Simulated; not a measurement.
# SiO2: Mo on a Si site, part 2 of 3

What does Mo on a Si site do to the electrons of SiO2 (P4_12_12 host)? The defect is relaxed in a supercell and its densities are compared with the perfect crystal's.

DFT PBE, scalar-relativistic, plane waves, PAW. The steps go on from the part before.

**3. Relaxing the defect cell**

Atoms within 3.2 Å of the site are nudged at random by about 0.03 Å, and the nearest get small starting moments, so that symmetry and spin can break.

input.yaml: that of step 2 with these lines changed.

```diff
@@ -6,3 +6,3 @@
   atoms:
-    - { symbol: Si, position: [0.149485, 0.149485, 0.29897] }
+    - { symbol: Mo, position: [0.154320046, 0.1480056764, 0.3019599738], spin: 0.5 }
     - { symbol: Si, position: [0.649485, 0.649485, 0.29897] }
@@ -10,5 +10,5 @@
     - { symbol: Si, position: [0.149485, 0.649485, 0.79897] }
-    - { symbol: Si, position: [0.024485, 0.225515, 0.0] }
+    - { symbol: Si, position: [0.0206073554, 0.2254242529, -0.0038299803] }
     - { symbol: Si, position: [0.524485, 0.725515, 0.0] }
-    - { symbol: Si, position: [0.524485, 0.225515, 0.5] }
+    - { symbol: Si, position: [0.5305657248, 0.2285008254, 0.4993245074] }
     - { symbol: Si, position: [0.024485, 0.725515, 0.5] }
@@ -19,6 +19,6 @@
     - { symbol: Si, position: [0.475515, 0.274485, 0.0] }
-    - { symbol: Si, position: [0.975515, 0.774485, 0.0] }
-    - { symbol: Si, position: [0.975515, 0.274485, 0.5] }
+    - { symbol: Si, position: [0.9772574943, 0.7766039295, -0.0026412255] }
+    - { symbol: Si, position: [0.9817350729, 0.2725256454, 0.5029815293] }
     - { symbol: Si, position: [0.475515, 0.774485, 0.5] }
-    - { symbol: O, position: [0.1408, 0.20901, 0.17168] }
+    - { symbol: O, position: [0.1491699243, 0.2146830391, 0.1817984381], spin: 0.5 }
     - { symbol: O, position: [0.6408, 0.70901, 0.17168] }
@@ -34,3 +34,3 @@
     - { symbol: O, position: [0.78733, 0.71912, 0.82832] }
-    - { symbol: O, position: [0.09412, 0.2658, 0.43179] }
+    - { symbol: O, position: [0.0917033889, 0.2609804248, 0.424912605], spin: 0.5 }
     - { symbol: O, position: [0.59412, 0.7658, 0.43179] }
@@ -46,3 +46,3 @@
     - { symbol: O, position: [0.54099, 0.6092, 0.82832] }
-    - { symbol: O, position: [0.33767, 0.16599, 0.43179] }
+    - { symbol: O, position: [0.3400481972, 0.1657537342, 0.4374137908], spin: 0.5 }
     - { symbol: O, position: [0.83767, 0.66599, 0.43179] }
@@ -51,5 +51,7 @@
     - { symbol: O, position: [0.53088, 0.46267, 0.17168] }
-    - { symbol: O, position: [0.03088, 0.96267, 0.17168] }
+    - { symbol: O, position: [0.0252446989, 0.9628936143, 0.1681428333], spin: 0.5 }
     - { symbol: O, position: [0.03088, 0.46267, 0.67168] }
     - { symbol: O, position: [0.53088, 0.96267, 0.67168] }
+magnetization:
+  spin_polarized: true
 basis:
@@ -67,5 +69,10 @@
   stress: false
-  eigenvalues: true
+  eigenvalues: false
   bader: false
-  write_density: true
+  write_density: false
   volumetric_format: npy
+  populations: true
+relax:
+  adjacent_minimum: "off"
+  max_steps: 30
+  f_tol: 0.05
```

On the command line:

```
> dft run input.yaml --threads 4 --pin off --max-ram 10240MiB --backend cpu --events-out ev --progress --plain --runs-dir out
```

Output:

```text
settings of this run that can trade accuracy for cost: output.eigenvalues: false. Do not mix this run's numbers with those of runs without the same settings; the input reference describes each key
Warning: RAYON_NUM_THREADS=4 ignored (pool sized by the plan → 4); use --threads N
Engine: dft, x86_64-unknown-linux-gnu
Pseudopotentials: kind: paw
Pseudopotential: Mo, paw, valence charge 14, recommended cutoff 420 eV (normal), Mo.paw
Pseudopotential: Si, paw, valence charge 4, recommended cutoff 420 eV (normal), Si.paw
Pseudopotential: O, paw, valence charge 6, recommended cutoff 420 eV (normal), O.paw
Functional definition: PBE
  parameter kappa = 0.804
  parameter beta = 0.06672455060314922
  exchange = pbe_x(kappa = kappa, mu = beta*pi^2/3)
  correlation = pbe_c(beta = beta)
Crystal: 48 atoms, lattice volume = 691.296 Å³
Basis set: ecut = 420 eV, 13539 PW (Γ), exchange–correlation on 144×144×144 points (8 copies of the dense FFT grid, shifted against one another)
Bands: 183, of which v1, the nominal top of the filled ones, is band 133 counted from 1 (132 counted from 0)
Symmetry: 1 space group operations
Space group: P1 (ITA 1), of the structure as read, at distance tolerance 8.8e-5 Å
Magnetic group: BNS 1.1 (UNI 1), of the structure as read, at distance tolerance 8.8e-5 Å
k-points: 8
Non-local potential: Mo, projectors of the file, l = 0: 3, l = 1: 2, l = 2: 2, l = 3: 1
Non-local potential: Si, projectors of the file, l = 0: 2, l = 1: 2, l = 2: 2
Non-local potential: O, projectors of the file, l = 0: 2, l = 1: 2, l = 2: 1
PAW form: soft (Blöchl's): semilocal exchange-correlation on the pseudo side does not see the compensation charge
PAW one-centre angular grid: Mo, 590 points (default); XC on 64 Gauss nodes
PAW one-centre angular grid: Si, 110 points (default); XC on 64 Gauss nodes
PAW one-centre angular grid: O, 110 points (default); XC on 64 Gauss nodes
Initial density: superposition of atomic densities (chi_scale 0.1, normalization cell, long waves kept (reshape's long-wave potential 0.18 eV rms))
Starting moments: Σ|m| = 2.5 μB on 5 of 48 sites
Initial wavefunctions: pseudopotential atomic-orbital guess
Functional: x = pbe(κ = 0.804, μ = 0.2195149727645171), c = pbe(β = 0.06672455060314922)
SCF iter   1: F=—  HF=-32695.959434 eV  |F-HF|=—  |Δ(HF+E_count)|=         —  Δρ=6.22e-2 (↑5.97e-2 ↓6.22e-2)  dr2=9.07e1  dr2_m=6.06e-1  M=1.390 μB ∫|m|=1.400 μB  β_m=0.30  ethr=3.10e-3  ⟨swp⟩=6.1  Hψ=12544  notcnv=0  defer=273
Mixer restart at iter 1: flushing history
preconditioner: auto → Kerker (q_TF=auto, 2.327 Å⁻¹)  [metal: Δε(μ)=0.018 eV  Ē_g=13.872 eV  σ=0.050 eV  W_gap=0.20  n_scr=160 (ndim 8)  ℏωp=19.7 eV  f_vac=0.119  D(μ)=11.91/eV (n_scr^D=58)]
spin=Collinear: Kerker preconditioning applied to the charge; magnetization (m = ρ↑ − ρ↓) channel mixes plain (no charge-response kernel on spin).
SCF iter   2: F=—  HF=-32685.915604 eV  |F-HF|=—  |Δ(HF+E_count)|=    1.00e1  Δρ=3.49e-2 (↑3.27e-2 ↓3.49e-2)  dr2=3.00e1  dr2_m=3.59e-1  M=1.540 μB ∫|m|=1.554 μB  β_m=0.47  ethr=3.10e-3  ⟨swp⟩=2.3  Hψ=5462  notcnv=0  defer=662
SCF iter   3: F=—  HF=-32690.189358 eV  |F-HF|=—  |Δ(HF+E_count)|=    4.27e0  Δρ=1.36e-2 (↑1.34e-2 ↓1.36e-2)  dr2=4.04e0  dr2_m=9.51e-2  M=1.750 μB ∫|m|=1.772 μB  β_m=0.73  ethr=3.10e-3  ⟨swp⟩=3.0  Hψ=5516  notcnv=0  defer=685
SCF iter   4: F=—  HF=-32691.237695 eV  |F-HF|=—  |Δ(HF+E_count)|=    1.05e0  Δρ=3.81e-3 (↑3.81e-3 ↓2.72e-3)  dr2=8.40e-1  dr2_m=1.07e-2  M=1.902 μB ∫|m|=1.931 μB  β_m=0.87  ethr=1.52e-3  ⟨swp⟩=3.0  Hψ=4488  notcnv=0  defer=701
SCF iter   5: F=—  HF=-32691.214533 eV  |F-HF|=—  |Δ(HF+E_count)|=   2.32e-2  Δρ=2.17e-3 (↑2.17e-3 ↓1.62e-3)  dr2=1.61e-1  dr2_m=5.12e-3  M=1.770 μB ∫|m|=1.823 μB  β_m=0.93  ethr=3.16e-4  ⟨swp⟩=3.4  Hψ=4807  notcnv=0  defer=708
SCF iter   6: F=—  HF=-32691.317365 eV  |F-HF|=—  |Δ(HF+E_count)|=         —  Δρ=7.19e-4 (↑7.19e-4 ↓6.19e-4)  dr2=2.69e-2  dr2_m=4.81e-4  M=1.750 μB ∫|m|=1.796 μB  β_m=0.93  ethr=6.05e-5  ⟨swp⟩=2.1  Hψ=5329  notcnv=0  defer=708
Mixer restart at iter 6: flushing history
SCF iter   7: F=—  HF=-32691.326042 eV  |F-HF|=—  |Δ(HF+E_count)|=   8.68e-3  Δρ=3.57e-4 (↑3.57e-4 ↓3.44e-4)  dr2=1.42e-2  dr2_m=1.78e-5  M=1.750 μB ∫|m|=1.795 μB  β_m=0.97  ethr=1.01e-5  ⟨swp⟩=2.6  Hψ=4327  notcnv=0  defer=708
SCF iter   8: F=—  HF=-32691.329750 eV  |F-HF|=—  |Δ(HF+E_count)|=   3.71e-3  Δρ=3.45e-4 (↑3.41e-4 ↓3.45e-4)  dr2=7.56e-3  dr2_m=1.63e-6  M=1.750 μB ∫|m|=1.794 μB  β_m=0.92  ethr=5.32e-6  ⟨swp⟩=2.0  Hψ=4256  notcnv=0  defer=709
SCF iter   9: F=—  HF=-32691.329228 eV  |F-HF|=—  |Δ(HF+E_count)|=   5.22e-4  Δρ=1.65e-4 (↑1.65e-4 ↓1.60e-4)  dr2=2.85e-3  dr2_m=5.59e-6  M=1.750 μB ∫|m|=1.794 μB  β_m=0.96  ethr=2.84e-6  ⟨swp⟩=2.0  Hψ=4416  notcnv=0  defer=709
SCF iter  10: F=—  HF=-32691.328442 eV  |F-HF|=—  |Δ(HF+E_count)|=   7.86e-4  Δρ=6.94e-5 (↑6.71e-5 ↓6.94e-5)  dr2=6.91e-4  dr2_m=1.32e-6  M=1.750 μB ∫|m|=1.794 μB  β_m=0.98  ethr=1.07e-6  ⟨swp⟩=2.5  Hψ=4222  notcnv=0  defer=709
SCF iter  11: F=—  HF=-32691.328365 eV  |F-HF|=—  |Δ(HF+E_count)|=   7.73e-5  Δρ=5.47e-5 (↑5.47e-5 ↓5.29e-5)  dr2=2.24e-4  dr2_m=9.82e-8  M=1.750 μB ∫|m|=1.794 μB  β_m=0.99  ethr=2.60e-7  ⟨swp⟩=2.2  Hψ=4295  notcnv=0  defer=709
SCF iter  12: F=—  HF=-32691.328363 eV  |F-HF|=—  |Δ(HF+E_count)|=   1.50e-6  Δρ=4.43e-5 (↑4.43e-5 ↓4.02e-5)  dr2=7.17e-5  dr2_m=1.99e-7  M=1.750 μB ∫|m|=1.794 μB  β_m=0.94  ethr=8.40e-8  ⟨swp⟩=2.0  Hψ=4529  notcnv=0  defer=709
SCF iter  13: F=-32691.328346 eV  HF=-32691.328354 eV  |F-HF|=8.41e-6  |Δ(HF+E_count)|=   9.00e-6  Δρ=1.85e-5 (↑1.85e-5 ↓1.54e-5)  dr2=1.31e-5  dr2_m=1.09e-7  M=1.750 μB ∫|m|=1.794 μB  ethr=2.35e-8  ⟨swp⟩=3.2  Hψ=7146  notcnv=0
SCF 1 converged in 13 iterations: F = -32691.328346 eV  dr2 = 1.31e-5
relax step   1: F+E_penalty+E_count = -32691.32834583 eV  Δ(F+E_penalty+E_count) = +0.000e0 eV  max|allowed force component| = 1.635e1 eV/Å  Δτ_max = 0.0000 Å  (13 SCF iters, dr2 threshold 6.25e-5 eV, accepted)
[... 14 lines left out ...]
relax step   2: F+E_penalty+E_count = -32698.45048472 eV  Δ(F+E_penalty+E_count) = -7.122e0 eV  max|allowed force component| = 4.770e0 eV/Å  Δτ_max = 0.1985 Å  (7 SCF iters, dr2 threshold 1.00e-4 eV, accepted)
[... 11 lines left out ...]
relax step   3: F+E_penalty+E_count = -32700.16067839 eV  Δ(F+E_penalty+E_count) = -1.710e0 eV  max|allowed force component| = 1.463e0 eV/Å  Δτ_max = 0.2000 Å  (7 SCF iters, dr2 threshold 1.00e-4 eV, accepted)
[... 10 lines left out ...]
relax step   4: F+E_penalty+E_count = -32700.43394172 eV  Δ(F+E_penalty+E_count) = -2.733e-1 eV  max|allowed force component| = 1.714e-1 eV/Å  Δτ_max = 0.2000 Å  (7 SCF iters, dr2 threshold 1.00e-4 eV, accepted)
[... 13 lines left out ...]
relax step   5: F+E_penalty+E_count = -32700.45226853 eV  Δ(F+E_penalty+E_count) = -1.833e-2 eV  max|allowed force component| = 1.059e-1 eV/Å  Δτ_max = 0.1678 Å  (10 SCF iters, accepted)
[... 11 lines left out ...]
relax step   6: F+E_penalty+E_count = -32700.46213661 eV  Δ(F+E_penalty+E_count) = -9.868e-3 eV  max|allowed force component| = 2.434e-2 eV/Å  Δτ_max = 0.0705 Å  (8 SCF iters, accepted)
SCF converged after 8 iterations
Magnetization: 2.0000 μB (134.0000 up, 132.0000 down)
Absolute magnetization: 2.0833 μB (∫|ρ↑−ρ↓|, with the PAW one-centre terms)
Spin contamination: 0.0047 ħ² per cell (⟨S²⟩ above its minimum at these occupations)
Per-site moments (μB) at R_I (Å): [(0.9369129663038864, 0.782599916869498), (1.1566292525290897e-6, 0.6693606559817001), (6.0209117326556815e-5, 0.6710138629791722), (5.5868977680363786e-5, 0.6708570392186278), (0.003570872651203281, 0.6686801871330618), (4.3907760601836235e-6, 0.6699096341386983), (0.0032139968972624633, 0.6702472022778336), (3.1770137565055285e-6, 0.6697911423385099), (0.0002013779138826505, 0.670696015151411), (2.8425617281365237e-5, 0.669876921659017), (9.08950476761401e-5, 0.668484267699049), (9.070538329117746e-5, 0.6685432637539561), (3.2655025311303498e-6, 0.6701586327933029), (0.0036591079182657685, 0.6685536399358427), (0.0032149276254224528, 0.6699068120610239), (3.34250249922153e-6, 0.669549380759673), (0.053024536793489396, 0.6719038796804591), (2.1252047646812344e-5, 0.6693606559817001), (-0.00044255505643664, 0.672408477292412), (0.00014228109448130615, 0.6709531974237324), (0.0008433204297891549, 0.6699754342857955), (0.00011241589630390036, 0.6712809486177397), (0.0007504289302532317, 0.6686115602852054), (9.491696953444868e-5, 0.6703343809931424), (0.0010200130940546035, 0.6710486083613808), (3.5174022454393785e-5, 0.6716527044289139), (-9.075892999778454e-7, 0.6701586327933029), (0.00036986626917750564, 0.6685432637539561), (0.046687360619774465, 0.671835751709478), (1.796605725239687e-5, 0.6693887984660215), (6.788266323865442e-5, 0.6710138629791722), (0.00015318412522341327, 0.6741260710111762), (0.00010391755297993603, 0.671003193648838), (0.0009518384194344994, 0.6698000423494801), (0.0009582384349239982, 0.6684894986579181), (0.00010270994693713796, 0.6700868521186923), (0.001018123071405172, 0.6705438385874759), (3.356231487487104e-5, 0.6715326701744824), (0.00046159154452282507, 0.668484267699049), (1.5815305398975626e-5, 0.6700578821756579), (0.04804199610277655, 0.672250453162505), (1.612741932017496e-5, 0.669738815158156), (0.0002172549697467122, 0.6740772529883222), (9.484730655900059e-5, 0.6708570392186278), (2.051925393925513e-5, 0.6696672629199215), (0.054982364741968506, 0.6721453682453873), (-0.0006550723398679823, 0.6727758084509136), (0.00016730175754354042, 0.6710959227374323)]
Free energy (F): -32700.462137 eV
Harris-Foulkes:  -32700.462137 eV  (|F-HF|=5.55e-9)
Internal energy: -32700.462137 eV  (E = F + TS)
E sigma→0 (E₀):  -32700.462137 eV
Fermi energy:    5.678490 eV
--- Per-component energies (eV) ---
  E_band       = -1602.019694
  E_kinetic    = 6812.879670
  E_local      = -19325.913439  (includes V_loc(G=0)·N_el)
  E_nonlocal   = 2040.326509
  E_hartree    = 7098.993637
  E_xc         = -3389.295047
  E_vxc        = -3965.718811  (∫ρ·V_xc dr)
  E_paw        = -15983.802013  (= ΣΔE_a)
  E_vpaw       = -1361.665185  (= ΣTr[D̂ρ^β])
  E_aug_tail   = 0.082474  (compensation charges beyond the density's cutoff)
  E_ewald      = -9953.733928
  E_smearing   = -0.000000  (= −TS)
  E_closure    = -0.000000  (closes the sum)
  Σ components = -32700.462137   (vs F -32700.462137, Δ=0.00e0)
--- Forces (eV/Å), atoms counted from 1 ---
  atom   1  Mo     0.02433504     0.01372900     0.00179883
  atom   2  Si    -0.00239043     0.00257288     0.00453066
  atom   3  Si     0.00371124    -0.00340015    -0.00454536
  atom   4  Si     0.00207160     0.00478492     0.00367290
  atom   5  Si     0.00391453    -0.01093573     0.00125109
  atom   6  Si    -0.00326712    -0.00274396    -0.00231658
  atom   7  Si     0.00062243    -0.01175149    -0.00314433
  atom   8  Si     0.00994884     0.00072185    -0.00135875
  atom   9  Si     0.00319111    -0.00332285     0.00086291
  atom  10  Si     0.00819179     0.00465973    -0.00219079
  atom  11  Si    -0.01630260    -0.00492108     0.00419677
  atom  12  Si     0.00434340    -0.00389906     0.00566448
  atom  13  Si    -0.00082097    -0.00876358    -0.00010446
  atom  14  Si    -0.00604771     0.00324047    -0.01138077
  atom  15  Si    -0.00630391    -0.00269697     0.00234014
  atom  16  Si    -0.00388166     0.00459850     0.00653145
  atom  17  O     -0.00112119     0.00101869     0.00009052
  atom  18  O     -0.00200396     0.00036042     0.00278609
  atom  19  O     -0.00317360     0.00979839     0.00016560
  atom  20  O     -0.00674209    -0.00198767    -0.00177032
  atom  21  O      0.00007463     0.00186139     0.00037356
  atom  22  O      0.00214326     0.00417491     0.00376638
  atom  23  O     -0.00047929     0.00477064    -0.00279894
  atom  24  O      0.01124142    -0.00171516     0.00097404
  atom  25  O      0.00001662     0.00147703     0.00139140
  atom  26  O      0.00142730    -0.00613581    -0.00298471
  atom  27  O      0.00434303     0.00203575    -0.00414202
  atom  28  O      0.00242752    -0.00106733     0.00016776
  atom  29  O     -0.01367370    -0.00076093     0.00282403
  atom  30  O      0.00734419    -0.00658806    -0.00040639
  atom  31  O     -0.00713924     0.00066318     0.00117836
  atom  32  O      0.00603535     0.00046567     0.00168052
  atom  33  O     -0.00498895     0.00118928    -0.00071020
  atom  34  O     -0.00599976    -0.00143287    -0.00071302
  atom  35  O     -0.00601859     0.00115612     0.00263015
  atom  36  O     -0.00883075     0.00452261    -0.00034373
  atom  37  O      0.00274083     0.00085364    -0.00816128
  atom  38  O     -0.00758989    -0.00147128     0.00236163
  atom  39  O     -0.00106818    -0.00158105    -0.00254231
  atom  40  O      0.00124377    -0.00444798    -0.00127713
  atom  41  O      0.00572673     0.00073887    -0.00343091
  atom  42  O     -0.00419179     0.00155180    -0.00478965
  atom  43  O      0.00086659     0.00522791     0.00140326
  atom  44  O      0.00834510    -0.00218100     0.00174838
  atom  45  O     -0.00297898    -0.00039433    -0.00438760
  atom  46  O      0.00417753     0.00201011     0.00633577
  atom  47  O     -0.00148754     0.00201135    -0.00124378
  atom  48  O     -0.00198323     0.00199336     0.00401499
  max |Σ_I F_I| component: 9.87e-6 eV/Å
--- Relaxed structure (6 steps of the walk, 6 accepted, 0 SCFs on fresh bases) ---
  F+E_penalty+E_count = -32700.46213661 eV   max|allowed force component| = 2.434e-2 eV/Å
  atoms:
    - { symbol: Mo, position: [0.16147045667143306, 0.15944616419489704, 0.3205540559359272] }
    - { symbol: Si, position: [0.6379774413559783, 0.6390254685706206, 0.2762416087779087] }
    - { symbol: Si, position: [0.6737936132594937, 0.14421816343219945, 0.8172152619237435] }
    - { symbol: Si, position: [0.14216730124226745, 0.6735700450090487, 0.8157146221899256] }
    - { symbol: Si, position: [0.043845754876630685, 0.22922798068351063, 0.004087713331923093] }
    - { symbol: Si, position: [0.5164770667643237, 0.728219302942989, -0.010805455006455647] }
    - { symbol: Si, position: [0.5462387903301619, 0.21201804114223555, 0.5163121234024151] }
    - { symbol: Si, position: [0.013084337661920575, 0.7191486630921506, 0.4879014355357241] }
    - { symbol: Si, position: [0.6049048989322954, 0.10307100404912564, 0.2043074388246173] }
    - { symbol: Si, position: [0.10217883971064956, 0.6010555006847864, 0.2016464143895233] }
    - { symbol: Si, position: [0.09416147494566357, 0.09411308397729373, 0.6831905001790413] }
    - { symbol: Si, position: [0.5872135331988281, 0.5864787245812688, 0.6826589449787918] }
    - { symbol: Si, position: [0.47223458116979977, 0.26324936782709, -0.010797491227979517] }
    - { symbol: Si, position: [0.9595668363985556, 0.7747366409179782, 0.0030046073786076516] }
    - { symbol: Si, position: [0.974434332104223, 0.30398116427271826, 0.5196191205688044] }
    - { symbol: Si, position: [0.47675570160729736, 0.7701132405808483, 0.4915580922090374] }
    - { symbol: O, position: [0.18377278236384664, 0.22321546860533525, 0.1787983792018084] }
    - { symbol: O, position: [0.6374622161302547, 0.7006617884278836, 0.15169444315451336] }
    - { symbol: O, position: [0.6797596380243639, 0.2076610801399391, 0.6954240108018854] }
    - { symbol: O, position: [0.12939062467649204, 0.7311012561554402, 0.6829616212635319] }
    - { symbol: O, position: [0.09214460543723843, 0.41587652500082506, 0.061843268252454064] }
    - { symbol: O, position: [0.5915596590627469, 0.9164396053764783, 0.0628692835705077] }
    - { symbol: O, position: [0.580138269661937, 0.3972284082984008, 0.5669317508304937] }
    - { symbol: O, position: [0.05145427593149757, 0.900469022744171, 0.528672663444286] }
    - { symbol: O, position: [0.7880727606480047, 0.2356223898331119, 0.332774936993751] }
    - { symbol: O, position: [0.2864619148223027, 0.7330285462837434, 0.33208820158226615] }
    - { symbol: O, position: [0.2885603491431966, 0.1915629460579555, 0.7978041642230399] }
    - { symbol: O, position: [0.7755447882978385, 0.7089628720792266, 0.8155566669986685] }
    - { symbol: O, position: [0.10867406577835284, 0.3240304965995173, 0.4754940306332786] }
    - { symbol: O, position: [0.5895288542403366, 0.7645082807391353, 0.41454992720314] }
    - { symbol: O, position: [0.6094390089547217, 0.2582019238163597, 0.9430383425005323] }
    - { symbol: O, position: [0.0956412916774799, 0.7952705353058722, 0.9600434805713868] }
    - { symbol: O, position: [0.47661433324526303, 0.15647832340938278, 0.07313148524944554] }
    - { symbol: O, position: [0.9721346725502934, 0.6487684235485457, 0.065067194683613] }
    - { symbol: O, position: [0.9857999159617785, 0.1728188636560647, 0.574507557663049] }
    - { symbol: O, position: [0.4752290885180318, 0.6310449482079046, 0.5337694810308982] }
    - { symbol: O, position: [0.5575002000247015, 0.0981325439478628, 0.3376447757789667] }
    - { symbol: O, position: [0.050768336943759984, 0.5998821486713768, 0.3340859056679434] }
    - { symbol: O, position: [0.04303544262356879, 0.10435726820001912, 0.8193280054023104] }
    - { symbol: O, position: [0.5124113838602966, 0.6031144396605943, 0.8016184165861544] }
    - { symbol: O, position: [0.3657390742540657, 0.13643622976847197, 0.46123758909950063] }
    - { symbol: O, position: [0.8225535370346237, 0.6410510331895789, 0.40453020166251297] }
    - { symbol: O, position: [0.8645523391970491, 0.16603852794610072, 0.9607213590531885] }
    - { symbol: O, position: [0.33241818000991297, 0.6853871341045109, 0.9408815212270636] }
    - { symbol: O, position: [0.5070396627734421, 0.4544254243243495, 0.14302585287674563] }
    - { symbol: O, position: [-0.008725040999997435, 0.9562268901858575, 0.17427850081220486] }
    - { symbol: O, position: [0.013875058002402296, 0.4883921431902971, 0.6930856760940372] }
    - { symbol: O, position: [0.5526406536206768, 0.9543480985669274, 0.6842847843952669] }
--- Löwdin populations: 48 sites ---
  site symbol       q [e]    m [muB]
     0     Mo     12.4749     1.6087
     1     Si      2.1991     0.0000
     2     Si      2.2041     0.0005
     3     Si      2.2038     0.0005
     4     Si      2.2336     0.0080
     5     Si      2.1997     0.0002
     6     Si      2.2364     0.0098
     7     Si      2.2003     0.0002
     8     Si      2.2020     0.0005
     9     Si      2.2035     0.0001
    10     Si      2.2010     0.0004
    11     Si      2.2006     0.0005
    12     Si      2.1997     0.0002
    13     Si      2.2338     0.0079
    14     Si      2.2368     0.0099
    15     Si      2.2003     0.0002
    16      O      6.6935     0.0755
    17      O      6.7914     0.0000
    18      O      6.7871    -0.0006
    19      O      6.7900     0.0001
    20      O      6.7883     0.0011
    21      O      6.7880     0.0001
    22      O      6.7924     0.0011
    23      O      6.7902     0.0001
    24      O      6.7898     0.0014
    25      O      6.7877     0.0000
    26      O      6.7921     0.0000
    27      O      6.7917     0.0004
    28      O      6.7046     0.0685
    29      O      6.7919     0.0000
    30      O      6.7902     0.0001
    31      O      6.7904     0.0002
    32      O      6.7882     0.0001
    33      O      6.7891     0.0012
    34      O      6.7918     0.0013
    35      O      6.7905     0.0001
    36      O      6.7903     0.0014
    37      O      6.7883     0.0000
    38      O      6.7912     0.0005
    39      O      6.7920     0.0000
    40      O      6.7028     0.0699
    41      O      6.7916     0.0000
    42      O      6.7900     0.0004
    43      O      6.7901     0.0001
    44      O      6.7915     0.0000
    45      O      6.6949     0.0778
    46      O      6.7871    -0.0008
    47      O      6.7894     0.0002
  spilling = 0.012979 (of n_electrons = 266.000000)
settings of this run that can trade accuracy for cost: output.eigenvalues: false. Do not mix this run's numbers with those of runs without the same settings; the input reference describes each key
```

It took 85 s on 4 threads of AMD EPYC 9R45 (Zen 5), shared host; peak memory 3.7 GiB.

| step | energy from step 1 (eV) | largest force component (eV/Å) |
| --- | --- | --- |
| 1 | 0.000 | 16.352 |
| 2 | -7.122 | 4.770 |
| 3 | -8.832 | 1.463 |
| 4 | -9.106 | 0.171 |
| 5 | -9.124 | 0.106 |
| 6 | -9.134 | 0.024 |

(Part 2 of 3 ends here.)
